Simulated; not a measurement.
# GaH (quintet): one geometry, many settings

What do other methods and options give for GaH (quintet) at this geometry, and how long do they take?

Program: an electronic-structure code, Gaussian basis. Level of theory: the settings change from run to run. These are calculated values, not measurements.

14 further runs of the same task are left out: 5 that didn't finish, 9 set aside as unsound or not needed. Runs told in other sessions of the task aren't counted.

### Step 1. The system

The geometry is a PBE0/def2-TZVPD stationary point (not a proven minimum) of the parent state, kept for this charge and spin. No spin-orbit coupling is included. The filled d shell of Ga may be among the frozen orbitals whatever the setting's name suggests.

2 atoms, charge 0, spin multiplicity 5.

Atoms are counted from 1 here; the program's logs count them from 0.

Bond lengths: Ga1–H2 1.603 Å.

### Step 2. HF (ROHF)/aug-cc-pVDZ

in.yaml reads:

```yaml
crystal:
  periodic: [false, false, false]
  atoms:
    - {symbol: Ga, position_ang: [0.000000, 0.000000, 0.000000]}
    - {symbol: H, position_ang: [0.000000, 0.000000, 1.602600]}
basis:
  gaussian: {orbitals: aug-cc-pVDZ}
magnetization: {spin_polarized: false, initial_magnetization: 4}
hamiltonian: {xc: hf}
accuracy: high
output: {orbitals: {seedname: orbitals}}
```

On the command line:

```bash
$ dft run in.yaml --threads 1 --pin off --events-out ev --progress --plain --max-ram 2393MiB
```

What it wrote:

```text
Functional definition: HF
  name "HF"
  cite "Fock, Z. Phys. 61, 126 (1930) doi:10.1007/BF01340294"
  parent pbe
  exchange = exact_x
  correlation = 0
800 factors; integrals over basis functions are off by at most 4.1e-9 eV
mean field evaluation 1: about -52339.9361 eV, gradient 1.1e1 eV
mean field evaluation 2: about -52339.9384 eV, gradient 1.1e1 eV
mean field evaluation 4: about -52342.1876 eV, gradient 7.9e-1 eV
mean field evaluation 8: about -52342.1966 eV, gradient 2.2e-3 eV
mean field -52342.19661372 eV, -1923.5402467392 hartree, gradient 2.6e-8 eV, S^2 6.000000; 0 other end points of the search recorded, 0 dependent functions left out
reference -52342.19661372 eV, -1923.5402467392 hartree; 18, 14 occupied and 27, 31 virtual orbitals, 800 factors
Total energy: -52342.19661372 eV, -1923.5402467392 hartree
```

Run time: 0.99 s. Hardware: 1 thread of Arm Neoverse V1, shared host.

### Step 3. CISDT/aug-cc-pVDZ

in.yaml, as its differences from that of step 2:

```diff
@@ -8,4 +8,2 @@
 magnetization: {spin_polarized: false, initial_magnetization: 4}
-hamiltonian: {xc: hf}
-accuracy: high
-output: {orbitals: {seedname: orbitals}}
+correlation: {active_space: {ras: {orbitals: [0, 4, 27], electrons: 4, max_holes: 3, max_particles: 3}, fixed_orbitals: true}}
```

The command is unchanged.

What it wrote:

```text
Functional definition: HF
  name "HF"
  cite "Fock, Z. Phys. 61, 126 (1930) doi:10.1007/BF01340294"
  parent pbe
  exchange = exact_x
  correlation = 0
493 factors; integrals over basis functions are off by at most 6.5e-4 eV
mean field evaluation 1: about -52339.9397 eV, gradient 1.1e1 eV
mean field evaluation 2: about -52339.9403 eV, gradient 1.1e1 eV
mean field evaluation 4: about -52342.1860 eV, gradient 7.9e-1 eV
mean field evaluation 8: about -52342.1966 eV, gradient 2.1e-3 eV
mean field -52342.19655763 eV, -1923.5402446776 hartree, gradient 2.1e-6 eV, S^2 6.000000; 0 other end points of the search recorded, 0 dependent functions left out
reference -52342.19655763 eV, -1923.5402446776 hartree; 18, 14 occupied and 27, 31 virtual orbitals, 493 factors
state -52342.67031620 eV, -1923.5576549840 hartree
Total energy: -52342.67031620 eV, -1923.5576549840 hartree
```

It took 1.1 s on 1 thread of Arm Neoverse V1, shared host.

From the report: 3,418 determinants.

### Step 4. BCCD on UHF/cc-pVDZ

in.yaml reads:

```yaml
crystal:
  periodic: [false, false, false]
  atoms:
    - {symbol: Ga, position_ang: [0.000000, 0.000000, 0.000000]}
    - {symbol: H, position_ang: [0.000000, 0.000000, 1.602600]}
basis:
  gaussian: {orbitals: cc-pVDZ}
magnetization: {spin_polarized: true, initial_magnetization: 4}
correlation: {method: bccd, electrons: valence, diis_vectors: 12}
accuracy: high
output: {forces: true}
```

The command is unchanged.

What it wrote:

```text
Functional definition: HF
  name "HF"
  cite "Fock, Z. Phys. 61, 126 (1930) doi:10.1007/BF01340294"
  parent pbe
  exchange = exact_x
  correlation = 0
591 factors; integrals over basis functions are off by at most 4.7e-9 eV
mean field evaluation 1: about -52341.7173 eV, gradient 5.8e0 eV
mean field evaluation 2: about -52341.7299 eV, gradient 5.8e0 eV
mean field evaluation 4: about -52342.1892 eV, gradient 4.0e-1 eV
mean field evaluation 8: about -52342.1914 eV, gradient 6.3e-7 eV
mean field evaluation 16: about -52342.1911 eV, gradient 1.2e-1 eV
mean field -52342.19138564 eV, -1923.5400546106 hartree, gradient 4.4e-8 eV, S^2 6.002536; 0 other end points of the search recorded, 0 dependent functions left out
9 core orbitals not correlated: weight in the atoms' cores, before any rotation towards them, 1.000 or more for the frozen orbitals, at most 0.000 for the correlated occupied ones
reference -52342.19138564 eV, -1923.5400546106 hartree; 9, 5 occupied and 14, 18 virtual orbitals, 591 factors
second order -0.69496410 eV of doubles, -0.00000000 eV of singles
cycle   1  -0.78182452 eV  change   -8.7e-2 eV  update   3.5e-2
cycle   2  -0.83930598 eV  change   -5.7e-2 eV  update   1.1e-2
cycle   3  -0.84521229 eV  change   -5.9e-3 eV  update   4.1e-3
cycle   4  -0.84537468 eV  change   -1.6e-4 eV  update   1.1e-3
cycle   5  -0.84539117 eV  change   -1.6e-5 eV  update   2.3e-4
cycle   6  -0.84535403 eV  change    3.7e-5 eV  update   5.3e-5
cycle   7  -0.84535038 eV  change    3.6e-6 eV  update   2.0e-5
cycle   8  -0.84535603 eV  change   -5.7e-6 eV  update   4.7e-6
cycle   9  -0.84535487 eV  change    1.2e-6 eV  update   1.4e-6
cycle  10  -0.84535455 eV  change    3.2e-7 eV  update   3.4e-7
cycle  11  -0.84535468 eV  change   -1.3e-7 eV  update   9.1e-8
cycle  12  -0.84535469 eV  change   -1.0e-8 eV  update   2.3e-8
cycle  13  -0.84535469 eV  change    4.7e-9 eV  update   8.1e-9
cycle  14  -0.84535463 eV  change    5.3e-8 eV  update   4.8e-8
cycle  15  -0.84535461 eV  change    1.9e-8 eV  update   1.5e-8
cycle  16  -0.84535461 eV  change  -6.1e-12 eV  update   1.1e-9
the calculation of the forces begins
Total energy: -52343.03674025 eV, -1923.5711208197 hartree
Atom 0 at     0.000000     0.000000     0.000000 Å, force    -0.000000     0.000000    -3.299002 eV/Å
Atom 1 at     0.000000     0.000000     1.602600 Å, force     0.000000    -0.000000     3.299002 eV/Å
Dipole moment:    -0.000000    -0.000000     0.361710 e Å
```

Run time: 2.7 s. Hardware: 1 thread of Arm Neoverse V1, shared host.

From the report: ⟨S²⟩ of the determinant 6.003 (pure quintet: 6.00); correlation -0.8454 eV; largest double amplitude 0.06.

### Step 5. CCSDT/aug-cc-pVDZ

in.yaml reads:

```yaml
crystal:
  periodic: [false, false, false]
  atoms:
    - {symbol: Ga, position_ang: [0.000000, 0.000000, 0.000000]}
    - {symbol: H, position_ang: [0.000000, 0.000000, 1.602600]}
basis:
  gaussian: {orbitals: aug-cc-pVDZ}
magnetization: {spin_polarized: false, initial_magnetization: 4}
hamiltonian: {xc: {name: PBE0}}
correlation: {method: ccsdt, electrons: valence}
scf: {lower_state_search: off}
```

The command is unchanged.

What it wrote:

```text
Functional definition: PBE0
  name "PBE0"
  cite "Adamo & Barone, J. Chem. Phys. 110, 6158 (1999) doi:10.1063/1.478522"
  cite "Perdew, Burke & Ernzerhof, Phys. Rev. Lett. 77, 3865 (1996) doi:10.1103/PhysRevLett.77.3865"
  parent pbe
  parameter a = 0.25
  parameter kappa = 0.804
  parameter beta = 0.06672455060314922
  exchange = (1 - a)*pbe_x(kappa = kappa, mu = beta*pi^2/3) + a*exact_x
  correlation = pbe_c(beta = beta)
these checks for a lower state are left out or cut short: stability, starts, cluster_reference, orbital_swaps, neighbouring_geometries, increment
787 factors; integrals over basis functions are off by at most 2.5e-7 eV
mean field evaluation 1: about -52376.8383 eV, gradient 7.0e0 eV
mean field evaluation 2: about -52376.8492 eV, gradient 7.0e0 eV
mean field evaluation 4: about -52377.3375 eV, gradient 4.4e-1 eV
mean field evaluation 8: about -52377.3402 eV, gradient 3.1e-2 eV
mean field evaluation 16: about -52377.3402 eV, gradient 5.7e-6 eV
mean field -52377.34017945 eV, -1924.8317489586 hartree, gradient 6.1e-6 eV, S^2 6.000000; 0 other end points of the search recorded, 0 dependent functions left out
9 core orbitals not correlated: weight in the atoms' cores, before any rotation towards them, 1.000 or more for the frozen orbitals, at most 0.000 for the correlated occupied ones
reference -52341.98013765 eV, -1923.5322913902 hartree; 9, 5 occupied and 27, 31 virtual orbitals, 787 factors
second order -0.91770819 eV of doubles, -0.21135843 eV of singles
cycle   1  -1.11621361 eV  change    6.1e-3 eV  update   4.7e-2
cycle   2  -1.22803791 eV  change   -1.1e-1 eV  update   1.9e-2
cycle   3  -1.24226470 eV  change   -1.4e-2 eV  update   7.9e-3
cycle   4  -1.24512057 eV  change   -2.9e-3 eV  update   1.6e-3
cycle   5  -1.24532013 eV  change   -2.0e-4 eV  update   6.6e-4
cycle   6  -1.24514289 eV  change    1.8e-4 eV  update   2.0e-4
cycle   7  -1.24518884 eV  change   -4.6e-5 eV  update   7.4e-5
cycle   8  -1.24520635 eV  change   -1.8e-5 eV  update   2.2e-5
cycle   9  -1.24520345 eV  change    2.9e-6 eV  update   1.0e-5
cycle  10  -1.24520321 eV  change    2.4e-7 eV  update   3.4e-6
cycle  11  -1.24520390 eV  change   -6.9e-7 eV  update   1.3e-6
Total energy: -52343.22534155 eV, -1923.5780517896 hartree
Checks for a lower state left out: stability, starts, cluster_reference, orbital_swaps, neighbouring_geometries, increment
```

Wall time 9 s (1 thread of Arm Neoverse V1, shared host).

From the report: correlation -1.2452 eV; T1 0.014; largest double amplitude 0.04. The orbitals are Kohn-Sham ones, so correlation energy and T1 don't compare with those on Hartree-Fock orbitals.

### Step 6. All runs side by side

Where basis and cores are those of an earlier FCI/aug-cc-pVDZ run (-52342.6713 eV), and the records show the same count of frozen orbitals and kind of state, the miss against it is given; a blank cell means that this couldn't be shown.

```csv
level,correlated,functions,energy (eV),from FCI (meV),time
HF (ROHF)/aug-cc-pVDZ,,45,-52342.1966,474.7,0.99 s
CISDT/aug-cc-pVDZ,outside noble gas,45,-52342.6703,1.0,1.1 s
BCCD on UHF/cc-pVDZ,valence,32,-52343.0367,,2.7 s
CCSDT/aug-cc-pVDZ (on PBE0 orbitals),valence,45,-52343.2253,,9 s
```

### Step 7. Summary of results

```
quantity                                      value
    runs                                          4
quickest              HF (ROHF)/aug-cc-pVDZ, 0.99 s
 slowest  CCSDT/aug-cc-pVDZ (on PBE0 orbitals), 9 s
```

Total energies in different bases, with other cores or another treatment of relativity can't be set against each other. «valence» and «outside noble gas» are the program's key words; the logs give how many orbitals each freezes, and for Ga to Kr the 3d shell needn't follow the word's plain sense. CCSDT/aug-cc-pVDZ (on PBE0 orbitals) took 9 times as long as HF (ROHF)/aug-cc-pVDZ; the jobs differ in more than the method. Hartree-Fock, CASSCF and CASCI lack dynamic correlation by design.
